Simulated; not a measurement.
# LaSi3Pt: elastic constants, part 4 of 4

Aim: for LaSi3Pt, find the equilibrium cell, relax to small forces and stress and get the elastic tensor.

DFT r2SCAN, scalar-relativistic, plane waves, PAW.

## 5. Strained cells: the elastic tensor

Contents of input.yaml:

```yaml
crystal:
  lattice:
    - [-2.1809375799, 2.1809375799, 4.8295315749]
    - [2.1809375799, -2.1809375799, 4.8295315749]
    - [2.1809375799, 2.1809375799, -4.8295315749]
  atoms:
    - { symbol: La, position: [0.6021656196, 0.6021656196, 0.0] }
    - { symbol: Si, position: [0.8634103063, 0.3634103063, 0.5] }
    - { symbol: Si, position: [0.3634103063, 0.8634103063, 0.5] }
    - { symbol: Si, position: [-0.0007771589, -0.0007771589, 0.0] }
    - { symbol: Pt, position: [0.2518889167, 0.2518889167, 0.0] }
basis:
  ecutwfc: 500
kpoints:
  mp_grid: { grid: [12, 12, 12] }
hamiltonian:
  xc: r2scan
scf:
  occupations: { method: fermi_dirac, width: 0.15 }
output:
  forces: true
  stress: true
  eigenvalues: true
elastic:
  mode: relaxed_ion
  amplitude: 0.005
  stencil: two_point
```

On the command line:

```console
$ dft run input.yaml --threads 4 --pin off --max-ram 10240MiB --backend cpu --events-out ev --progress --plain --runs-dir out
```

The program printed:

```text
Warning: RAYON_NUM_THREADS=4 ignored (pool sized by the plan → 4); use --threads N
band count auto-derived: 29 (N_el = 41.0; filled up to band 21; 26 by the electrons, moments and atoms)
Engine: dft, aarch64-unknown-linux-gnu
Pseudopotentials: kind: paw
Pseudopotential: La, paw, valence charge 11, recommended cutoff 500 eV (meta_gga), La.paw
Pseudopotential: Si, paw, valence charge 4, recommended cutoff 500 eV (meta_gga), Si.paw
Pseudopotential: Pt, paw, valence charge 18, recommended cutoff 500 eV (meta_gga), Pt.paw
Functional definition: r2SCAN
  parameter k0 = 0.174
  parameter k1 = 0.065
  parameter a1 = 4.9479
  exchange = r2scan_x(k0 = k0, k1 = k1, a1 = a1)
  correlation = r2scan_c
Crystal: 5 atoms, lattice volume = 91.886 Å³
Basis set: ecut = 500 eV, 2345 PW (Γ), exchange–correlation on 180×180×180 points (64 copies of the dense FFT grid, shifted against one another)
Bands: 29, of which v1, the nominal top of the filled ones, is band 21 counted from 1 (20 counted from 0)
Symmetry: 8 space group operations
Space group: I4mm (ITA 107), of the structure as read, at distance tolerance 4.5e-5 Å
k-points: 163 of 1728 (time reversal used)
Non-local potential: La, projectors of the file, l = 0: 3, l = 1: 2, l = 2: 2, l = 3: 3
Non-local potential: Si, projectors of the file, l = 0: 2, l = 1: 2, l = 2: 2
Non-local potential: Pt, projectors of the file, l = 0: 3, l = 1: 2, l = 2: 2, l = 3: 1
PAW form: soft (Blöchl's): semilocal exchange-correlation on the pseudo side does not see the compensation charge
PAW frozen core: La, regenerated for the run's functional (the file was generated under x = pbe(κ = 0.804, μ = 0.2195149727645171), c = pbe(β = 0.06672455060314922))
PAW frozen core: Si, regenerated for the run's functional (the file was generated under x = pbe(κ = 0.804, μ = 0.2195149727645171), c = pbe(β = 0.06672455060314922))
PAW frozen core: Pt, regenerated for the run's functional (the file was generated under x = pbe(κ = 0.804, μ = 0.2195149727645171), c = pbe(β = 0.06672455060314922))
PAW one-centre angular grid: La, 974 points (default); XC on 160 Gauss nodes
PAW one-centre angular grid: Si, 302 points (default); XC on 160 Gauss nodes
PAW one-centre angular grid: Pt, 590 points (default); XC on 160 Gauss nodes
Initial density: superposition of atomic densities (neutral atoms: chi_scale 0, normalization atom), corrected by the library's trained network
Initial wavefunctions: pseudopotential atomic-orbital guess
Functional: x = r2scan, c = r2scan; τ floored in thin density (d = 2e-4 eV/Å³)
SCF iter   1: F=—  HF=-20723.074419 eV  |F-HF|=—  |Δ(HF+E_count)|=         —  Δρ=1.24e-2  dr2=2.96e-1  dr2_τ=6.17e-2  ethr=1.77e-3  ⟨swp⟩=5.2  Hψ=20847  notcnv=0
preconditioner: auto → Kerker (q_TF=auto, 2.385 Å⁻¹)  [metal: Δε(μ)=0.013 eV  Ē_g=9.948 eV  σ=0.150 eV  W_gap=0.02  n_scr=14 (ndim 8)  ℏωp=21.6 eV  f_vac=0.000  D(μ)=1.25/eV (n_scr^D=2)]
SCF iter   2: F=—  HF=-20723.128821 eV  |F-HF|=—  |Δ(HF+E_count)|=   5.44e-2  Δρ=5.23e-3  dr2=4.59e-2  dr2_τ=8.02e-3  ethr=7.23e-4  ⟨swp⟩=2.5  Hψ=9228  notcnv=0
SCF iter   3: F=—  HF=-20723.125369 eV  |F-HF|=—  |Δ(HF+E_count)|=   3.45e-3  Δρ=2.52e-3  dr2=1.06e-2  dr2_τ=2.63e-4  ethr=1.12e-4  ⟨swp⟩=2.4  Hψ=6640  notcnv=0
SCF iter   4: F=—  HF=-20723.124713 eV  |F-HF|=—  |Δ(HF+E_count)|=   6.56e-4  Δρ=6.06e-4  dr2=4.48e-4  dr2_τ=1.88e-5  ethr=2.58e-5  ⟨swp⟩=3.1  Hψ=8707  notcnv=0
SCF iter   5: F=—  HF=-20723.124816 eV  |F-HF|=—  |Δ(HF+E_count)|=   1.03e-4  Δρ=1.54e-4  dr2=3.31e-5  dr2_τ=1.11e-6  ethr=1.09e-6  ⟨swp⟩=2.0  Hψ=7270  notcnv=0
SCF iter   6: F=—  HF=-20723.124829 eV  |F-HF|=—  |Δ(HF+E_count)|=   1.28e-5  Δρ=4.24e-5  dr2=3.55e-6  dr2_τ=9.77e-8  ethr=8.08e-8  ⟨swp⟩=2.0  Hψ=7487  notcnv=0
SCF iter   7: F=—  HF=-20723.124889 eV  |F-HF|=—  |Δ(HF+E_count)|=   6.02e-5  Δρ=1.11e-5  dr2=1.92e-7  dr2_τ=6.35e-9  ethr=8.67e-9  ⟨swp⟩=2.0  Hψ=7420  notcnv=0
SCF iter   8: F=—  HF=-20723.124889 eV  |F-HF|=—  |Δ(HF+E_count)|=   6.68e-8  Δρ=3.15e-6  dr2=1.55e-8  dr2_τ=1.14e-9  ethr=4.69e-10  ⟨swp⟩=2.0  Hψ=7470  notcnv=0
SCF iter   9: F=—  HF=-20723.124889 eV  |F-HF|=—  |Δ(HF+E_count)|=   1.59e-9  Δρ=7.12e-7  dr2=7.44e-10  dr2_τ=3.71e-11  ethr=3.79e-11  ⟨swp⟩=2.0  Hψ=7207  notcnv=0
SCF iter  10: F=—  HF=-20723.124889 eV  |F-HF|=—  |Δ(HF+E_count)|=  1.89e-10  Δρ=1.40e-7  dr2=2.06e-11  dr2_τ=3.86e-13  ethr=1.81e-12  ⟨swp⟩=2.0  Hψ=7432  notcnv=0
SCF iter  11: F=—  HF=-20723.124889 eV  |F-HF|=—  |Δ(HF+E_count)|=  1.09e-11  Δρ=3.68e-8  dr2=1.61e-12  dr2_τ=1.02e-13  ethr=5.03e-14 (applied; sched 1.00e-12)  ⟨swp⟩=2.0  Hψ=7377  notcnv=0
SCF iter  12: F=-20723.124889 eV  HF=-20723.124889 eV  |F-HF|=1.46e-11  |Δ(HF+E_count)|=  1.09e-11  Δρ=6.94e-9  dr2=6.83e-14  dr2_τ=3.12e-15  ethr=1.00e-12  ⟨swp⟩=3.4  Hψ=19826  notcnv=0
the search or the solves at the SCF's close seem to have found levels that the self-consistency loop had missed (the run counts 3). By its estimate they hold 9.91e-10 electrons. The energies and the density leave them out; if the run goes on with those levels, later outputs use occupations computed again with them
SCF 1 converged in 12 iterations: F = -20723.124889 eV  dr2 = 6.83e-14
relax step   1: F+E_penalty+E_count = -20723.12488909 eV  Δ(F+E_penalty+E_count) = +0.000e0 eV  max|allowed force component| = 7.521e-4 eV/Å  Δτ_max = 0.0000 Å  (12 SCF iters, accepted)
[... from here on, the SCF cycles and remarks between the steps are left out ...]
relax step   2: F+E_penalty+E_count = -20723.12488910 eV  Δ(F+E_penalty+E_count) = -1.134e-8 eV  max|allowed force component| = 7.426e-4 eV/Å  Δτ_max = 0.0002 Å  (9 SCF iters, accepted)
relax step   3: F+E_penalty+E_count = -20723.12488914 eV  Δ(F+E_penalty+E_count) = -4.261e-8 eV  max|allowed force component| = 9.752e-6 eV/Å  Δτ_max = 0.0001 Å  (7 SCF iters, accepted)
relax step   1: F+E_penalty+E_count = -20723.12332249 eV  Δ(F+E_penalty+E_count) = +0.000e0 eV  max|allowed force component| = 4.551e-2 eV/Å  Δτ_max = 0.0000 Å  (12 SCF iters, accepted)
relax step   2: F+E_penalty+E_count = -20723.12347270 eV  Δ(F+E_penalty+E_count) = -1.502e-4 eV  max|allowed force component| = 1.389e-2 eV/Å  Δτ_max = 0.0033 Å  (10 SCF iters, accepted)
relax step   3: F+E_penalty+E_count = -20723.12348651 eV  Δ(F+E_penalty+E_count) = -1.380e-5 eV  max|allowed force component| = 9.932e-4 eV/Å  Δτ_max = 0.0010 Å  (10 SCF iters, accepted)
relax step   4: F+E_penalty+E_count = -20723.12348656 eV  Δ(F+E_penalty+E_count) = -5.242e-8 eV  max|allowed force component| = 1.055e-4 eV/Å  Δτ_max = 0.0001 Å  (7 SCF iters, accepted)
relax step   5: F+E_penalty+E_count = -20723.12348656 eV  Δ(F+E_penalty+E_count) = -7.349e-10 eV  max|allowed force component| = 2.056e-7 eV/Å  Δτ_max = 0.0000 Å  (6 SCF iters, accepted)
relax step   1: F+E_penalty+E_count = -20723.12334424 eV  Δ(F+E_penalty+E_count) = +0.000e0 eV  max|allowed force component| = 4.268e-2 eV/Å  Δτ_max = 0.0000 Å  (12 SCF iters, accepted)
relax step   2: F+E_penalty+E_count = -20723.12349149 eV  Δ(F+E_penalty+E_count) = -1.473e-4 eV  max|allowed force component| = 2.533e-3 eV/Å  Δτ_max = 0.0040 Å  (10 SCF iters, accepted)
relax step   3: F+E_penalty+E_count = -20723.12349182 eV  Δ(F+E_penalty+E_count) = -3.307e-7 eV  max|allowed force component| = 2.737e-4 eV/Å  Δτ_max = 0.0002 Å  (8 SCF iters, accepted)
relax step   4: F+E_penalty+E_count = -20723.12349183 eV  Δ(F+E_penalty+E_count) = -3.223e-9 eV  max|allowed force component| = 1.821e-4 eV/Å  Δτ_max = 0.0000 Å  (7 SCF iters, accepted)
relax step   5: F+E_penalty+E_count = -20723.12349183 eV  Δ(F+E_penalty+E_count) = -2.601e-9 eV  max|allowed force component| = 4.005e-7 eV/Å  Δτ_max = 0.0000 Å  (6 SCF iters, accepted)
relax step   1: F+E_penalty+E_count = -20723.12312151 eV  Δ(F+E_penalty+E_count) = +0.000e0 eV  max|allowed force component| = 5.046e-2 eV/Å  Δτ_max = 0.0000 Å  (12 SCF iters, accepted)
relax step   2: F+E_penalty+E_count = -20723.12331158 eV  Δ(F+E_penalty+E_count) = -1.901e-4 eV  max|allowed force component| = 1.897e-2 eV/Å  Δτ_max = 0.0044 Å  (10 SCF iters, accepted)
relax step   3: F+E_penalty+E_count = -20723.12332936 eV  Δ(F+E_penalty+E_count) = -1.778e-5 eV  max|allowed force component| = 3.302e-4 eV/Å  Δτ_max = 0.0015 Å  (9 SCF iters, accepted)
relax step   4: F+E_penalty+E_count = -20723.12332936 eV  Δ(F+E_penalty+E_count) = -4.475e-9 eV  max|allowed force component| = 7.335e-6 eV/Å  Δτ_max = 0.0000 Å  (7 SCF iters, accepted)
relax step   1: F+E_penalty+E_count = -20723.12319637 eV  Δ(F+E_penalty+E_count) = +0.000e0 eV  max|allowed force component| = 4.591e-2 eV/Å  Δτ_max = 0.0000 Å  (12 SCF iters, accepted)
relax step   2: F+E_penalty+E_count = -20723.12338532 eV  Δ(F+E_penalty+E_count) = -1.890e-4 eV  max|allowed force component| = 2.752e-3 eV/Å  Δτ_max = 0.0048 Å  (10 SCF iters, accepted)
relax step   3: F+E_penalty+E_count = -20723.12338611 eV  Δ(F+E_penalty+E_count) = -7.910e-7 eV  max|allowed force component| = 2.446e-5 eV/Å  Δτ_max = 0.0003 Å  (8 SCF iters, accepted)
relax step   1: F+E_penalty+E_count = -20723.12427326 eV  Δ(F+E_penalty+E_count) = +0.000e0 eV  max|allowed force component| = 4.039e-2 eV/Å  Δτ_max = 0.0000 Å  (11 SCF iters, accepted)
relax step   2: F+E_penalty+E_count = -20723.12435273 eV  Δ(F+E_penalty+E_count) = -7.948e-5 eV  max|allowed force component| = 1.477e-2 eV/Å  Δτ_max = 0.0024 Å  (10 SCF iters, accepted)
relax step   3: F+E_penalty+E_count = -20723.12436597 eV  Δ(F+E_penalty+E_count) = -1.324e-5 eV  max|allowed force component| = 3.469e-3 eV/Å  Δτ_max = 0.0008 Å  (9 SCF iters, accepted)
relax step   4: F+E_penalty+E_count = -20723.12436666 eV  Δ(F+E_penalty+E_count) = -6.859e-7 eV  max|allowed force component| = 3.678e-3 eV/Å  Δτ_max = 0.0009 Å  (9 SCF iters, accepted)
relax step   5: F+E_penalty+E_count = -20723.12436788 eV  Δ(F+E_penalty+E_count) = -1.229e-6 eV  max|allowed force component| = 2.015e-4 eV/Å  Δτ_max = 0.0004 Å  (8 SCF iters, accepted)
relax step   6: F+E_penalty+E_count = -20723.12436789 eV  Δ(F+E_penalty+E_count) = -6.112e-9 eV  max|allowed force component| = 1.830e-5 eV/Å  Δτ_max = 0.0000 Å  (7 SCF iters, accepted)
relax step   1: F+E_penalty+E_count = -20723.12427326 eV  Δ(F+E_penalty+E_count) = +0.000e0 eV  max|allowed force component| = 4.039e-2 eV/Å  Δτ_max = 0.0000 Å  (11 SCF iters, accepted)
relax step   2: F+E_penalty+E_count = -20723.12436780 eV  Δ(F+E_penalty+E_count) = -9.454e-5 eV  max|allowed force component| = 9.102e-4 eV/Å  Δτ_max = 0.0033 Å  (10 SCF iters, accepted)
relax step   3: F+E_penalty+E_count = -20723.12436789 eV  Δ(F+E_penalty+E_count) = -9.017e-8 eV  max|allowed force component| = 1.411e-4 eV/Å  Δτ_max = 0.0001 Å  (8 SCF iters, accepted)
relax step   4: F+E_penalty+E_count = -20723.12436789 eV  Δ(F+E_penalty+E_count) = -2.397e-9 eV  max|allowed force component| = 3.246e-5 eV/Å  Δτ_max = 0.0000 Å  (7 SCF iters, accepted)
relax step   1: F+E_penalty+E_count = -20723.12443861 eV  Δ(F+E_penalty+E_count) = +0.000e0 eV  max|allowed force component| = 2.929e-4 eV/Å  Δτ_max = 0.0000 Å  (11 SCF iters, accepted)
relax step   2: F+E_penalty+E_count = -20723.12443861 eV  Δ(F+E_penalty+E_count) = -5.170e-9 eV  max|allowed force component| = 1.003e-4 eV/Å  Δτ_max = 0.0000 Å  (6 SCF iters, accepted)
relax step   3: F+E_penalty+E_count = -20723.12443861 eV  Δ(F+E_penalty+E_count) = -5.239e-10 eV  max|allowed force component| = 4.752e-6 eV/Å  Δτ_max = 0.0000 Å  (6 SCF iters, accepted)
relax step   1: F+E_penalty+E_count = -20723.12443861 eV  Δ(F+E_penalty+E_count) = +0.000e0 eV  max|allowed force component| = 2.929e-4 eV/Å  Δτ_max = 0.0000 Å  (11 SCF iters, accepted)
relax step   2: F+E_penalty+E_count = -20723.12443861 eV  Δ(F+E_penalty+E_count) = -4.839e-9 eV  max|allowed force component| = 1.119e-4 eV/Å  Δτ_max = 0.0000 Å  (7 SCF iters, accepted)
relax step   3: F+E_penalty+E_count = -20723.12443861 eV  Δ(F+E_penalty+E_count) = -6.075e-10 eV  max|allowed force component| = 5.415e-5 eV/Å  Δτ_max = 0.0000 Å  (6 SCF iters, accepted)
relax step   4: F+E_penalty+E_count = -20723.12443861 eV  Δ(F+E_penalty+E_count) = -2.583e-10 eV  max|allowed force component| = 1.409e-7 eV/Å  Δτ_max = 0.0000 Å  (6 SCF iters, accepted)
iter 1 solved again at ethr=1.00e-12 eV; its pass at ethr=3.10e-3 eV (dr2=1.13e-13 eV) is discarded
SCF iter   1: F=—  HF=-20723.124439 eV  |F-HF|=—  |Δ(HF+E_count)|=         —  Δρ=3.27e-9  dr2=1.38e-14  dr2_τ=1.51e-14  ethr=1.00e-12  ⟨swp⟩=2.0  Hψ=40807  notcnv=0
SCF iter   2: F=-20723.124439 eV  HF=-20723.124439 eV  |F-HF|=1.46e-11  |Δ(HF+E_count)|=  7.28e-12  Δρ=2.12e-9  dr2=6.41e-15  dr2_τ=1.60e-16  ethr=1.00e-12  ⟨swp⟩=4.1  Hψ=25814  notcnv=0
SCF 47 converged in 2 iterations: F = -20723.124439 eV  dr2 = 6.41e-15
SCF converged after 2 iterations
Free energy (F): -20723.124889 eV
Harris-Foulkes:  -20723.124889 eV  (|F-HF|=7.28e-12)
Internal energy: -20723.025931 eV  (E = F + TS)
E sigma→0 (E₀):  -20723.075410 eV
Entropy (-TS):   -0.098958 eV (-19.792 meV/atom)
Fermi energy:    13.549734 eV
--- Per-component energies (eV) ---
  E_band       = -280.737720
  E_kinetic    = 955.991419
  E_local      = -3004.604770  (includes V_loc(G=0)·N_el)
  E_nonlocal   = 366.370773
  E_hartree    = 1193.808620
  E_xc         = -541.493315
  E_vxc        = -655.084410  (∫ρ·V_xc dr)
  E_paw        = -16475.281678  (= ΣΔE_a)
  E_vpaw       = -367.599611  (= ΣTr[D̂ρ^β])
  E_aug_tail   = 0.000147  (compensation charges beyond the density's cutoff)
  E_vtau       = 36.571492  (kinetic-family band-sum trace: ∫τ·v_τ [+ j·A + Jᵃ·Aᵃ] dr)
  E_ewald      = -3217.424845
  E_core_change = -0.392281  (= ΣΔE_core)
  E_smearing   = -0.098958  (= −TS)
  E_closure    = 0.000000  (closes the sum)
  Σ components = -20723.124889   (vs F -20723.124889, Δ=0.00e0)
--- Forces (eV/Å), atoms counted from 1 ---
  atom   1  La     0.00000000    -0.00000000     0.00000048
  atom   2  Si    -0.00000000     0.00000000    -0.00000135
  atom   3  Si     0.00000000    -0.00000000    -0.00000135
  atom   4  Si    -0.00000000    -0.00000000    -0.00000752
  atom   5  Pt     0.00000000     0.00000000     0.00000986
  max |Σ_I F_I| component: 1.11e-7 eV/Å
--- Stress (GPa, compression-positive) ---
       -0.002734      -0.000000      -0.000000
       -0.000000      -0.002734      -0.000000
       -0.000000      -0.000000       0.005269
  P = ⅓ Tr σ = -0.0001 GPa (-0.001 kbar)
--- Band table (eV; the first three rows and the last of 163) ---
  k-point 0: bands = ["-88.0725", "-41.6817", "-41.6817", "-41.6807", "-20.3784", "-3.9150", "-3.6620", "-3.6620", "0.7829", "5.9309", "6.2738", "7.2907", "7.2907", "8.8538", "8.9384", "9.5936", "9.7885", "10.7054", "10.7054", "13.2307", "13.2307", "14.1322", "14.4186", "15.6348", "15.7468", "15.7468", "16.0547", "16.1433", "16.3856"]
[... 3 lines left out ...]
--- Elastic constants: 4 strain directions × 2 members + reference (group order 8) ---
  dense FFT box of the reference and of every strained cell: 45×45×45
  strains applied: 11, 33, 23, 12; error gains: componentwise 1.00 (the most a stress slope's error grows in a printed constant), spectral 1.41 (1 for all six strains in a standard setting)
  reference relaxed by the batch: 3 steps; max|allowed force component| 7.52e-4 eV/Å at the deck's positions, 9.75e-6 at the last accepted step, 9.84e-6 by the solve of record
  largest displacement 1.0e-4 Å; the constants are those of the deck's cell at these positions:
  atoms:
    - { symbol: La, position: [0.6021550175304702, 0.6021550175304702, 3.565412518968106e-34] }
    - { symbol: Si, position: [0.8634105425027617, 0.3634105425027617, 0.4999999999999999] }
    - { symbol: Si, position: [0.3634105425027617, 0.8634105425027617, 0.4999999999999999] }
    - { symbol: Si, position: [-0.0007718593858246557, -0.0007718593858246557, -8.797627794481674e-34] }
    - { symbol: Pt, position: [0.2518937468498307, 0.2518937468498307, 7.428862616921161e-34] }
  C = ∂σ_k/∂η_j (tension-positive GPa; Voigt order 11 22 33 23 13 12):
       195.151     82.440     85.835     -0.000      0.000      0.000
        82.440    195.151     85.835     -0.000      0.000      0.000
        85.877     85.877    213.462      0.000      0.000     -0.000
         0.000      0.000      0.000     72.540      0.000      0.000
         0.000      0.000     -0.000      0.000     72.540      0.000
         0.000      0.000      0.000      0.000      0.000     62.665
  reference stress σ⁰ (GPa):      0.003      0.003     -0.005     -0.000      0.000     -0.000
  C* (energy form; C + prestress term) asymmetry max|C*_kj − C*_jk| = 3.395e-2 GPa — a small one proves nothing (zero by symmetry where the batch's group is 432, −43m or m−3m); a large one is finite-difference/SCF noise where every solve meets its electron count
  moduli (Voigt/Reuss/Hill, GPa): K = 123.56/123.27/123.42   G = 64.86/64.16/64.51   E = 164.81   ν = 0.277
  mechanically stable: yes (min eigenvalue of sym C = 62.67 GPa)
  the stresses are not corrected for the forces that the relaxations left standing (`elastic.f_tol`)
  strain η (Voigt 11):  stress-route row diagonal C_11 = 195.15 GPa, energy-path curvature d²(F+E_count+ΔE)/dδ²/Ω₀ = 195.17 GPa
         δ    σ_11 (GPa)             F (eV)   n_scf  n_hpsi   n_pw
    -5.000e-3      -0.9837      -20723.1234866       2   70804   2340   relax 5 steps, max|allowed force component| 2.06e-7 eV/Å
     5.000e-3       0.9678      -20723.1234918       2   70953   2366   relax 5 steps, max|allowed force component| 4.00e-7 eV/Å
  strain η (Voigt 33):  stress-route row diagonal C_33 = 213.46 GPa, energy-path curvature d²(F+E_count+ΔE)/dδ²/Ω₀ = 213.45 GPa
         δ    σ_33 (GPa)             F (eV)   n_scf  n_hpsi   n_pw
    -5.000e-3      -1.0868      -20723.1233294       2   41395   2342   relax 4 steps, max|allowed force component| 7.33e-6 eV/Å
     5.000e-3       1.0479      -20723.1233861       2   41327   2377   relax 3 steps, max|allowed force component| 2.45e-5 eV/Å
  strain η (Voigt 23):  stress-route row diagonal C_44 = 72.54 GPa, energy-path curvature d²(F+E_count+ΔE)/dδ²/Ω₀ = 72.54 GPa
         δ    σ_23 (GPa)             F (eV)   n_scf  n_hpsi   n_pw
    -5.000e-3      -0.3627      -20723.1243679       2  120235   2353   relax 6 steps, max|allowed force component| 1.83e-5 eV/Å
     5.000e-3       0.3627      -20723.1243679       2  120138   2353   relax 4 steps, max|allowed force component| 3.25e-5 eV/Å
  strain η (Voigt 12):  stress-route row diagonal C_66 = 62.67 GPa, energy-path curvature d²(F+E_count+ΔE)/dδ²/Ω₀ = 62.67 GPa
         δ    σ_12 (GPa)             F (eV)   n_scf  n_hpsi   n_pw
    -5.000e-3      -0.3133      -20723.1244386       2   70617   2353   relax 3 steps, max|allowed force component| 4.75e-6 eV/Å
     5.000e-3       0.3133      -20723.1244386       2   70565   2353   relax 4 steps, max|allowed force component| 1.41e-7 eV/Å
```

Wall time 28 min (4 threads of Arm Neoverse V2, shared host); peak memory 2 GiB.

What follows for a polycrystal (Hill averages; density 7.558 g/cm³):

| quantity | value |
| --- | --- |
| bulk modulus B | 123.4 GPa |
| shear modulus G | 64.5 GPa |
| B/G | 1.91 |
| universal anisotropy index | 0.06 |
| sound speeds v_l, v_t | 5264, 2921 m/s |
| Debye temperature Θ | 367 K |

Young's modulus by Cartesian direction:

```
direction  E (GPa)
(1, 0, 0)      146
(0, 1, 0)      146
(0, 0, 1)      160
(1, 1, 0)      157
(1, 0, 1)      174
(0, 1, 1)      174
(1, 1, 1)      174
```

## 6. What came out

This closing draws on all 4 parts. Changes of volume or cell count from the first structure of part 1.

| quantity | value |
| --- | --- |
| relaxed cell (conventional) | a = 4.362 Å, b = 4.362 Å, c = 9.659 Å, α = 90.00°, β = 90.00°, γ = 90.00° |
| space group (0.01 Å) | I4mm (No. 107) |
| volume | 18.38 Å³/atom |
| C11, C12, C44 (relaxed-ion) | 195, 82, 73 GPa |
| C33, C13, C66 (relaxed-ion) | 213, 86, 63 GPa |
| B, G, E (Hill) (relaxed-ion) | 123, 65, 165 GPa |
| Poisson ratio (relaxed-ion) | 0.28 |
| Debye temperature | 367 K |

In words: Relaxation raised the volume by 0.9 %. Against the measured lattice constant a of LaSi3Pt, 4.3467 Å (powder; “Magnetic properties of EuPtSi3 single crystals”, 2009, arxiv:0910.3517), the calculated 4.362 Å is off by +0.3 %. Against the measured lattice constant c of LaSi3Pt, 9.6335 Å (powder; “Magnetic properties of EuPtSi3 single crystals”, 2009, arxiv:0910.3517), the calculated 9.659 Å is off by +0.3 %. That is the cell relaxed with r2SCAN, without thermal expansion or zero-point motion. The tensor is positive definite (least eigenvalue 63 GPa), so the crystal resists every homogeneous strain. By Pugh's rule of thumb B/G = 1.91 (over 1.75) points to a ductile solid; Young's modulus ranges from about 146 to 177 GPa with direction. Measured Debye temperature of LaSi3Pt: 344 K (powder; “Investigations of the superconducting states of noncentrosymmetric LaPdSi3 and LaPtSi3”, 2014, arxiv:1402.4961). This calculation gives 367 K (+6.7 %). Spin-orbit coupling is left out for La, Pt.
